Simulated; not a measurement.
# TiRe: response to strain

Aim: deform TiRe (zz strain of +2 %) and compute stress, forces and field gradients with LAPW, PAW and all-electron datasets made for the crystal.

Method: DFT PBEsol, scalar-relativistic.

### Step 1. Starting point

The structure is cubic, space group Pm-3m (No. 221). Conventional cell: a = 3.118 Å, b = 3.118 Å, c = 3.118 Å, α = 90.00°, β = 90.00°, γ = 90.00°. Ti (site symmetry m-3m) has 8 Re at 2.70 Å as nearest neighbours. Around Re (site symmetry m-3m) lie 8 Ti at 2.70 Å.

As a file:

```xyz
2
Lattice="3.1180 0.0000 0.0000 0.0000 3.1180 0.0000 0.0000 0.0000 3.1180" Properties=species:S:1:pos:R:3 pbc="T T T"
Ti    1.5590    1.5590    1.5590
Re    0.0000    0.0000    0.0000
```

Atoms are numbered in the order of the input: Ti1, Re2.

### Step 2. The deformed structure

Space group Pm-3m before, P4/mmm after.

### Step 3. LAPW, all electrons

File input.yaml:

```yaml
crystal:
  lattice:
    - [3.118, 0.0, 0.0]
    - [0.0, 3.118, 0.0]
    - [0.0, 0.0, 3.18036]
  atoms:
    - { symbol: Ti, position: [0.5, 0.5, 0.5] }
    - { symbol: Re, position: [0.0, 0.0, 0.0] }
kpoints:
  mp_grid: { grid: [13, 13, 13] }
  band_path:
    path:
      - [0.0, 0.0, 0.0]
      - [0.0, 0.5, 0.0]
      - [0.5, 0.5, 0.0]
      - [0.0, 0.0, 0.0]
      - [0.0, 0.0, 0.5]
      - [0.0, 0.5, 0.5]
      - [0.5, 0.5, 0.5]
      - [0.0, 0.0, 0.5]
      - [0.0, 0.5, 0.0]
    npoints: 5
scf:
  occupations: { method: fermi_dirac, width: 0.05 }
hamiltonian:
  xc: pbesol
  pseudopotentials: { kind: all_electron, lapw: { basis_error: 0.001 } }
output:
  forces: true
  stress: true
  eigenvalues: true
```

On the command line:

```console
$ dft run input.yaml --threads 1 --pin off --max-ram 3072MiB --backend cpu --events-out ev --progress --plain --runs-dir out
```

What it wrote (excerpt; [...] marks lines left out):

```text
LAPW: plane waves up to 8.330 Å⁻¹, error target 1.0e-3 eV per atom; small_component_spin mean_spin; Ti in spheres of 1.316 Å, 12 of its electrons in bands, Dirac shells []; Re in spheres of 1.402 Å, 39 of its electrons in bands, Dirac shells []
[...]
Pseudopotentials: kind: all_electron
Pseudopotential: Ti, LAPW, valence charge 12, Koelling and Harmon's equation, gaussian nucleus
Pseudopotential: Re, LAPW, valence charge 39, Koelling and Harmon's equation, gaussian nucleus
Functional definition: PBEsol
[...]
Crystal: 2 atoms, lattice volume = 30.919 Å³
Basis set: ecut = 264.3557050338114 eV, 305 PW (Γ), exchange–correlation at level 2
Bands: 31, of which v1, the nominal top of the filled ones, is band 26 counted from 1 (25 counted from 0)
Symmetry: 16 space group operations
Space group: P4/mmm (ITA 123), of the structure as read, at distance tolerance 3.1e-5 Å
k-points: 196 of 2197
[...]
SCF iter   1: F=—  HF=-477230.884998 eV  |F-HF|=—  |Δ(HF+E_count)|=         —  Δρ=2.90e-2  dr2=1.42e-1  ethr=2.77e-4  ⟨swp⟩=2.7  Hψ=39578  notcnv=0
[...]
the basis was enlarged: its passes take 688.2 KiB over the memory plan, 1 of 1 planned eigensolver slots
[...]
SCF iter   9: F=-477230.456508 eV  HF=-477230.456508 eV  |F-HF|=2.22e-8  |Δ(HF+E_count)|=   1.45e-7  Δρ=9.94e-6  dr2=2.41e-8  ethr=3.96e-9  ⟨swp⟩=2.0  Hψ=18372  notcnv=0
[...]
NSCF: frozen V_eff on 41 k-points
SCF converged after 9 iterations
Free energy (F): -477230.456508 eV
[...]
E sigma→0 (E₀):  -477230.449948 eV
Entropy (-TS):   -0.013120 eV (-6.560 meV/atom)
Fermi energy:    21.755885 eV
[...]
--- Forces (eV/Å), atoms counted from 1 ---
  atom   1  Ti    -0.00000000     0.00000000     0.00000000
  atom   2  Re    -0.00000000     0.00000000     0.00000000
[...]
--- Stress (GPa, compression-positive) ---
      -10.647898       0.000000       0.000000
        0.000000     -10.647898       0.000000
        0.000000       0.000000     -13.801949
  P = ⅓ Tr σ = -11.6992 GPa (-116.992 kbar)
--- Band table (eV; the first three rows and the last of 196) ---
[...]
```

Wall time 68 s (1 thread of Arm Neoverse V1, shared host); peak memory 0.74 GiB.

In short: pressure -11.70 GPa; no gap.

### Step 4. Frozen-core PAW

File input.yaml:

```yaml
crystal:
  lattice:
    - [3.118, 0.0, 0.0]
    - [0.0, 3.118, 0.0]
    - [0.0, 0.0, 3.18036]
  atoms:
    - { symbol: Ti, position: [0.5, 0.5, 0.5] }
    - { symbol: Re, position: [0.0, 0.0, 0.0] }
kpoints:
  mp_grid: { grid: [13, 13, 13] }
scf:
  occupations: { method: fermi_dirac, width: 0.05 }
hamiltonian:
  xc: pbesol
  pseudopotentials: { kind: paw }
output:
  forces: true
  stress: true
  eigenvalues: true
  efg: { contact_densities: true }
```

On the command line:

```console
$ dft run input.yaml --threads 1 --pin off --max-ram 3072MiB --backend cpu --events-out ev --progress --plain --runs-dir out
```

What it wrote (excerpt; [...] marks lines left out):

```text
Re: output.efg is read without spin–orbit coupling, which moves field gradients at and beside such atoms by some per cent and up to a factor of two; PAW files take it under magnetization.noncollinear and magnetization.spin_orbit
[...]
Pseudopotentials: kind: paw
Pseudopotential: Ti, paw, valence charge 12, recommended cutoff 420 eV (normal)
Pseudopotential: Re, paw, valence charge 15, recommended cutoff 420 eV (normal)
[... 1 set-up line as earlier in the session ...]
[...]
Crystal: 2 atoms, lattice volume = 30.919 Å³
Basis set: ecut = 420 eV, 619 PW (Γ), exchange–correlation on 48×48×48 points (8 copies of the dense FFT grid, shifted against one another)
Bands: 18, of which v1, the nominal top of the filled ones, is band 14 counted from 1 (13 counted from 0)
[... 2 set-up lines as earlier in the session ...]
k-points: 196 of 2197
[...]
  atom   1  Ti     0.00000000     0.00000000     0.00000000
  atom   2  Re    -0.00000000     0.00000000     0.00000000
[...]
--- Stress (GPa, compression-positive) ---
      -10.664329       0.000000       0.000000
        0.000000     -10.664329       0.000000
        0.000000       0.000000     -13.819231
  P = ⅓ Tr σ = -11.7160 GPa (-117.160 kbar)
--- PAW observables at the nuclei: V_zz in 10²¹ V/m², potentials from the cell's mean, atoms counted from 1 ---
  atom   1  Ti V_zz =    +0.056243   η = 0.0000   by run symmetry: allowed
            electrostatic potential = -2539.852923 V   contact ρ = 56644.294099 e/Å³
  atom   2  Re V_zz =    +1.917680   η = 0.0000   by run symmetry: allowed
            electrostatic potential = -15135.604831 V   contact ρ = 9531531.035745 e/Å³
--- Band table (eV; the first three rows and the last of 196) ---
  k-point 0: bands = ["-60.8455", "-37.5637", "-22.6740", "-22.6550", "-22.6550", "-13.8531", "-13.8349", "-13.8349", "10.7227", "14.2285", "14.2670", "18.2231", "18.2231", "18.4195", "21.0247", "21.2561", "22.9203", "22.9792"]
[...]
```

It took 8.2 s on 1 thread of Arm Neoverse V1, shared host; peak memory 0.44 GiB.

This run gives: pressure -11.72 GPa; no gap; Vzz Ti1 0.06 (η = 0.00), Re2 1.92 (η = 0.00) (10²¹ V/m²).

### Step 5. All-electron PAW on datasets made for the crystal

Edit input.yaml of step 4 so:

```diff
@@ -14,3 +14,3 @@
   xc: pbesol
-  pseudopotentials: { kind: paw }
+  pseudopotentials: { kind: all_electron, datasets: crystal }
 output:
```

On the command line:

```console
$ dft run input.yaml --threads 1 --pin off --max-ram 3072MiB --backend cpu --events-out ev --progress --plain --runs-dir out
```

What it wrote (excerpt; [...] marks lines left out):

```text
[...]
band count auto-derived: 28 (N_el = 41.0; filled up to band 21; 25 by the electrons, moments and atoms)
Re: output.efg is read without spin–orbit coupling, which moves field gradients at and beside such atoms by some per cent and up to a factor of two; PAW files take it under magnetization.noncollinear and magnetization.spin_orbit
[...]
[... 1 set-up line as earlier in the session ...]
Pseudopotential: Ti, paw, valence charge 12, recommended cutoff 460 eV (normal), Koelling and Harmon's equation, gaussian nucleus
Pseudopotential: Re, paw, valence charge 29, recommended cutoff 460 eV (normal), Koelling and Harmon's equation, gaussian nucleus
[... 1 set-up line as earlier in the session ...]
[...]
Crystal: 2 atoms, lattice volume = 30.919 Å³
Basis set: ecut = 460 eV, 707 PW (Γ), exchange–correlation on 48×48×48 points (8 copies of the dense FFT grid, shifted against one another)
[...]
Fermi energy:    21.755865 eV
[...]
  The terms above E_closure are by the made datasets' own strengths, without shells solved beside the bands.
--- Forces (eV/Å), atoms counted from 1 ---
  atom   1  Ti    -0.00000000     0.00000000     0.00000000
  atom   2  Re    -0.00000000    -0.00000000     0.00000000
[...]
--- Stress (GPa, compression-positive) ---
      -10.647305       0.000000       0.000000
        0.000000     -10.647305       0.000000
        0.000000       0.000000     -13.800980
  P = ⅓ Tr σ = -11.6985 GPa (-116.985 kbar)
--- PAW observables at the nuclei: V_zz in 10²¹ V/m², potentials from the cell's mean, atoms counted from 1 ---
  atom   1  Ti V_zz =    +0.057582   η = 0.0000   by run symmetry: allowed
            electrostatic potential = -2538.376305 V   contact ρ = 56691.228394 e/Å³
  atom   2  Re V_zz =    +1.864500   η = 0.0000   by run symmetry: allowed
            electrostatic potential = -15132.742783 V   contact ρ = 9526490.514909 e/Å³
--- Band table (eV; the first three rows and the last of 196) ---
[... band rows left out ...]
[...]
```

Run time: 62 s. Hardware: 1 thread of Arm Neoverse V1, shared host; peak memory 1.1 GiB.

Read from it: pressure -11.70 GPa; no gap; Vzz Ti1 0.06 (η = 0.00), Re2 1.86 (η = 0.00) (10²¹ V/m²).

### Step 6. Side by side

Stress (GPa, compression positive):

```tsv
method	xx	yy	zz	yz	xz	xy
LAPW	-10.65	-10.65	-13.80	0.00	0.00	0.00
PAW	-10.66	-10.66	-13.82	0.00	0.00	0.00
crystal datasets	-10.65	-10.65	-13.80	0.00	0.00	0.00
```

| method | pressure (GPa) | Vzz Ti1 (10²¹ V/m²) | Vzz Re2 (10²¹ V/m²) | SCF cycles, all passes |
| --- | --- | --- | --- | --- |
| LAPW | -11.70 | – | – | 9 |
| PAW | -11.72 | 0.06 | 1.92 | 6 |
| crystal datasets | -11.70 | 0.06 | 1.86 | 13 |

### Step 7. Results

| quantity | value |
| --- | --- |
| pressure | LAPW -11.70, PAW -11.72, crystal datasets -11.70 GPa |
| largest shear or deviatoric stress (LAPW) | 2.10 GPa |

What this shows: The largest part of the stress beyond the pressure is 2.10 GPa in size, in the zz component; the atoms are carried along and not relaxed. No run of the undeformed cell stands beside it, so the pressure holds what the given cell had before the change. PAW: stress within 0.02 GPa of LAPW. Crystal datasets: stress within 0.01 GPa of LAPW. Spin-orbit coupling is left out, though the cell holds Re; in elements this heavy it can shift bands and gaps by tenths of an eV.
